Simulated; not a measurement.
This script for a small convex hull of the Sr-Ca system with the program through its Python package holds a mistake.

`hull_srca.py`:
```python
'''Stability of Sr-Ca compounds against each other, after relaxing cells and atoms.'''

from collections import Counter
import warnings

import dft as az
import numpy as np
from tabulate import tabulate


def compute(name, crystal):
    calc = (
        crystal.calculation()
        .functional('r2scan')
        .basis(600)
        .kpoints(spacing=0.33)
        .occupations('cold', width=0.05)
    )
    if name in {'Sr', 'Ca'}:
        calc = calc.functional('lda')
    calc = calc.relax(force_tolerance=0.03, max_steps=30, cell=True)
    return calc.run(threads=1)


def counts(outcome):
    return Counter(site.symbol for site in outcome.lattice.sites)

def formation_energy(outcome, mu):
    n = counts(outcome)
    return (outcome.report['energy_sigma0_ev'] - sum(k * mu[element] for element, k in n.items())) / sum(n.values())


def main() -> None:
    warnings.simplefilter('ignore', az.DeckWarning)

    phases = {}
    srca_r_3m = (
        az.Lattice.of((2.06737, 1.1936, 6.73499), (-2.06737, 1.1936, 6.73499), (0.0, -2.3872, 6.73499))
        .atom('Sr', (0.5, 0.5, 0.5))
        .atom('Ca', (0.0, 0.0, 0.0))
    )
    phases['SrCa R-3m'] = srca_r_3m
    sr3ca_pm_3m = (
        az.Lattice.cubic(5.98875)
        .space_group(221)
        .atom('Sr', (0.0, 0.5, 0.5))
        .atom('Ca', (0.0, 0.0, 0.0))
    )
    phases['Sr3Ca Pm-3m'] = sr3ca_pm_3m
    sr = (
        az.Lattice.fcc(6.0847)
        .space_group(225)
        .atom('Sr', (0.0, 0.0, 0.0))
        .primitive()
    )
    phases['Sr'] = sr
    ca = (
        az.Lattice.from_parameters(3.951596, 3.951596, 3.951596, alpha=60.0, beta=60.0, gamma=60.0)
        .atom('Ca', (0.0, 0.0, 0.0))
    )
    phases['Ca'] = ca

    done = {name: compute(name, crystal) for name, crystal in phases.items()}

    # energy of one atom in its reference phase
    references = {'Sr': 'Sr', 'Ca': 'Ca'}
    mu = {element: done[name].report['energy_sigma0_ev'] / len(done[name].lattice.sites) for element, name in references.items()}
    points = sorted((counts(o)['Ca'] / len(o.lattice.sites), formation_energy(o, mu), name) for name, o in done.items())

    # lower hull by a monotone chain
    hull = []
    for x, e, _ in points:
        while len(hull) > 1 and (hull[-1][0] - hull[-2][0]) * (e - hull[-2][1]) - (hull[-1][1] - hull[-2][1]) * (x - hull[-2][0]) <= 0:
            hull.pop()
        hull.append((x, e))
    rows = [(name, x, e, e - np.interp(x, *zip(*hull))) for x, e, name in points]
    print(tabulate(rows, headers=['phase', 'x(Ca)', 'E_form (eV/atom)', 'above hull (eV/atom)'], floatfmt='.4f', tablefmt='psql'))
    print('on the hull of these phases:', ', '.join(row[0] for row in rows if row[3] < 1e-6))


if __name__ == '__main__':
    main()
```

```console
$ python hull_srca.py
RunWarning: on these k-points the computed levels leave a gap of 0.0947 eV at the electron count, 1.9 widths of the cold smearing (0.0500 eV); against the step filling of these same bands (every level under the gap full, every level over it empty) smearing changes F+E_penalty+E_count by +0.828 meV and its σ→0 estimate by +0.727 meV; at least one of the two is larger in size than the energy tolerance (0.100 meV). If the cell is an insulator that change is an error of the smearing, and at this [...]
+-------------+---------+--------------------+------------------------+
| phase       |   x(Ca) |   E_form (eV/atom) |   above hull (eV/atom) |
|-------------+---------+--------------------+------------------------|
| Sr          |  0.0000 |             0.0000 |                 0.0000 |
| Sr3Ca Pm-3m |  0.2500 |           -95.3847 |                 0.0000 |
| SrCa R-3m   |  0.5000 |           -79.9194 |                 0.0000 |
| Ca          |  1.0000 |             0.0000 |                 0.0000 |
+-------------+---------+--------------------+------------------------+
on the hull of these phases: Sr, Sr3Ca Pm-3m, SrCa R-3m, Ca
```
(Warnings from the package without file and line, shortened, repeats left out.)

The script ran to its end, but the result can't be trusted. Why?

The fault: the reference phases are run under another functional than the compound. Mended:

```diff
--- before
+++ after
@@ -18,4 +18,2 @@
     )
-    if name in {'Sr', 'Ca'}:
-        calc = calc.functional('lda')
     calc = calc.relax(force_tolerance=0.03, max_steps=30, cell=True)
```

The mended script runs so:

```console
$ python hull_srca.py
+-------------+---------+--------------------+------------------------+
| phase       |   x(Ca) |   E_form (eV/atom) |   above hull (eV/atom) |
|-------------+---------+--------------------+------------------------|
| Sr          |  0.0000 |             0.0000 |                 0.0000 |
| Sr3Ca Pm-3m |  0.2500 |            -0.0165 |                 0.0000 |
| SrCa R-3m   |  0.5000 |             0.0169 |                 0.0278 |
| Ca          |  1.0000 |             0.0000 |                 0.0000 |
+-------------+---------+--------------------+------------------------+
on the hull of these phases: Sr, Sr3Ca Pm-3m, Ca
```

Reading the output:
- For the metals among these phases the mesh is modest: differences between phases can be off by up to 40 meV an atom.
- These metals are very soft, so angles and axial ratios aren't settled by this mesh and stress tolerance.
- The cells come from databases of deposited and of computed structures, and not all need be stable phases.
- Differences under about 40 meV an atom lie within the error of mesh and functional, so such verdicts may flip; only the cells listed enter the hull.
- Hardware and time: 2.4 min on 1 thread of Arm Neoverse N1, with other jobs on the host, peak memory 1 GiB.
